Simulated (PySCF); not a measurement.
# From one method to the next for SbTe

Aim: see what other levels and later steps give for SbTe.

Computed with PySCF 2.14.0. Level: method and basis as typed in the scripts.

5 further runs of the same task are left out: 5 that didn't finish.

## (1) Starting geometry

SbTe: 2 atoms, charge 0, spin multiplicity 2.

Bond lengths: Sb1–Te2 2.685 Å.

## (2) Base script

Input file input.py:

```python
from pyscf import gto, dft

mol = gto.M(
    atom='Sb 0 0 0; Te 0 0 2.685',
    basis='crenbl',
    ecp={'Sb': 'crenbl', 'Te': 'crenbl'},
    charge=0,
    spin=1,
    verbose=4,
)
mf = dft.UKS(mol, xc='scan')
mf.kernel()
mf.dip_moment()
print('orbital energies (hartree):', [e[max(0, n-3):n+3].round(4) for e, n in zip(mf.mo_energy, mol.nelec)])
```

Run with:

```console
> OMP_NUM_THREADS=1 python input.py
```

The log of the run:

```text
PySCF version 2.14.0

[INPUT] verbose = 4
[INPUT] num. atoms = 2
[INPUT] num. electrons = 31
[INPUT] charge = 0
[INPUT] spin (= nelec alpha-beta = 2S) = 1
[INPUT] symmetry False subgroup None
[INPUT] Mole.unit = angstrom
[INPUT] Symbol           X                Y                Z      unit          X                Y                Z       unit  Magmom
[INPUT]  1 Sb     0.000000000000   0.000000000000   0.000000000000 AA    0.000000000000   0.000000000000   0.000000000000 Bohr   0.0
[INPUT]  2 Te     0.000000000000   0.000000000000   2.685000000000 AA    0.000000000000   0.000000000000   5.073914644457 Bohr   0.0

nuclear repulsion = 47.300756283352
number of shells = 20
number of NR pGTOs = 64
number of NR cGTOs = 64
basis = crenbl
ecp = {'Sb': 'crenbl', 'Te': 'crenbl'}

******** <class 'pyscf.dft.uks.UKS'> ********
method = UKS
initial guess = minao
damping factor = 0
level_shift factor = 0
DIIS = <class 'pyscf.scf.diis.CDIIS'>
diis_start_cycle = 1
diis_space = 8
diis_damp = 0
SCF conv_tol = 1e-09
SCF conv_tol_grad = None
SCF max_cycles = 50
direct_scf = True
direct_scf_tol = 1e-13
number electrons alpha = 16  beta = 15
XC library pyscf.dft.libxc version 7.0.0
    S. Lehtola, C. Steigemann, M. J.T. Oliveira, and M. A.L. Marques.,  SoftwareX 7, 1–5 (2018)
XC functionals = scan
    J. Sun, A. Ruzsinszky, and J. P. Perdew.,  Phys. Rev. Lett. 115, 036402 (2015)
    J. Sun, A. Ruzsinszky, and J. P. Perdew.,  Phys. Rev. Lett. 115, 036402 (2015)
radial grids:
    Treutler-Ahlrichs [JCP 102, 346 (1995); DOI:10.1063/1.469408] (M4) radial grids

becke partition: Becke, JCP 88, 2547 (1988); DOI:10.1063/1.454033
pruning grids: <function nwchem_prune>
grids dens level: 3
symmetrized grids: False
atomic radii adjust function: <function treutler_atomic_radii_adjust>
small_rho_cutoff = 0
Set gradient conv threshold to 3.16228e-05
tot grids = 43920
init E= -165.202569694254

[... the frontier-level lines of each cycle are left out ...]

cycle= 1 E= -176.97274583657  delta_E= -11.8  |g|= 2.15  |ddm|= 6.49
cycle= 2 E= -176.334702686068  delta_E= 0.638  |g|= 1.71  |ddm|= 22.6
cycle= 3 E= -177.402928495439  delta_E= -1.07  |g|= 0.911  |ddm|=  9.7
cycle= 4 E= -178.284246577824  delta_E= -0.881  |g|= 0.172  |ddm|=  5.9
cycle= 5 E= -178.175427800452  delta_E= 0.109  |g|= 0.364  |ddm|= 1.38
cycle= 6 E= -178.317315644225  delta_E= -0.142  |g|= 0.0693  |ddm|= 1.27
cycle= 7 E= -178.321333415098  delta_E= -0.00402  |g|= 0.0268  |ddm|= 0.258
cycle= 8 E= -178.322190854069  delta_E= -0.000857  |g|= 0.00727  |ddm|= 0.0611
cycle= 9 E= -178.322322428666  delta_E= -0.000132  |g|= 0.00557  |ddm|= 0.071
cycle= 10 E= -178.32244856503  delta_E= -0.000126  |g|= 0.00395  |ddm|= 0.0432
cycle= 11 E= -178.322587114551  delta_E= -0.000139  |g|= 0.00564  |ddm|= 0.074
cycle= 12 E= -178.322696249893  delta_E= -0.000109  |g|= 0.00435  |ddm|= 0.0697
cycle= 13 E= -178.322738729195  delta_E= -4.25e-05  |g|= 0.00151  |ddm|= 0.0542
cycle= 14 E= -178.322772206803  delta_E= -3.35e-05  |g|= 0.00271  |ddm|= 0.104
cycle= 15 E= -178.322773921823  delta_E= -1.72e-06  |g|= 0.0024  |ddm|= 0.0067
cycle= 16 E= -178.322778407242  delta_E= -4.49e-06  |g|= 0.000862  |ddm|= 0.0275
cycle= 17 E= -178.322778730852  delta_E= -3.24e-07  |g|= 0.000737  |ddm|= 0.0108
cycle= 18 E= -178.322779059093  delta_E= -3.28e-07  |g|= 0.000404  |ddm|= 0.00783
cycle= 19 E= -178.322779210838  delta_E= -1.52e-07  |g|= 7.89e-05  |ddm|= 0.00554
cycle= 20 E= -178.322779217312  delta_E= -6.47e-09  |g|= 1.74e-05  |ddm|= 0.00104
cycle= 21 E= -178.322779218072  delta_E= -7.61e-10  |g|= 1.02e-05  |ddm|= 0.000275
Extra cycle  E= -178.322779217434  delta_E= 6.39e-10  |g|= 3.22e-05  |ddm|= 0.000188
converged SCF energy = -178.322779217434  <S^2> = 0.85284702  2S+1 = 2.1003305
Dipole moment(X, Y, Z, Debye): -0.00000, -0.00000, -1.51275
orbital energies (hartree): [array([-0.2375, -0.2324, -0.169 , -0.1597, -0.0638,  0.2223]), array([-0.2578, -0.2378, -0.2145, -0.1483, -0.1227, -0.0521])]
```

Run time: 12 s. Hardware: 1 thread of Arm Neoverse V2, shared host; peak memory 0.26 GiB.

Base result: E(SCF) = -178.322779 Eh, ⟨S²⟩ = 0.853, μ = 1.51 D.

The bond length is a typed value, not an optimised one.

(Part 1 of 3 ends here.)
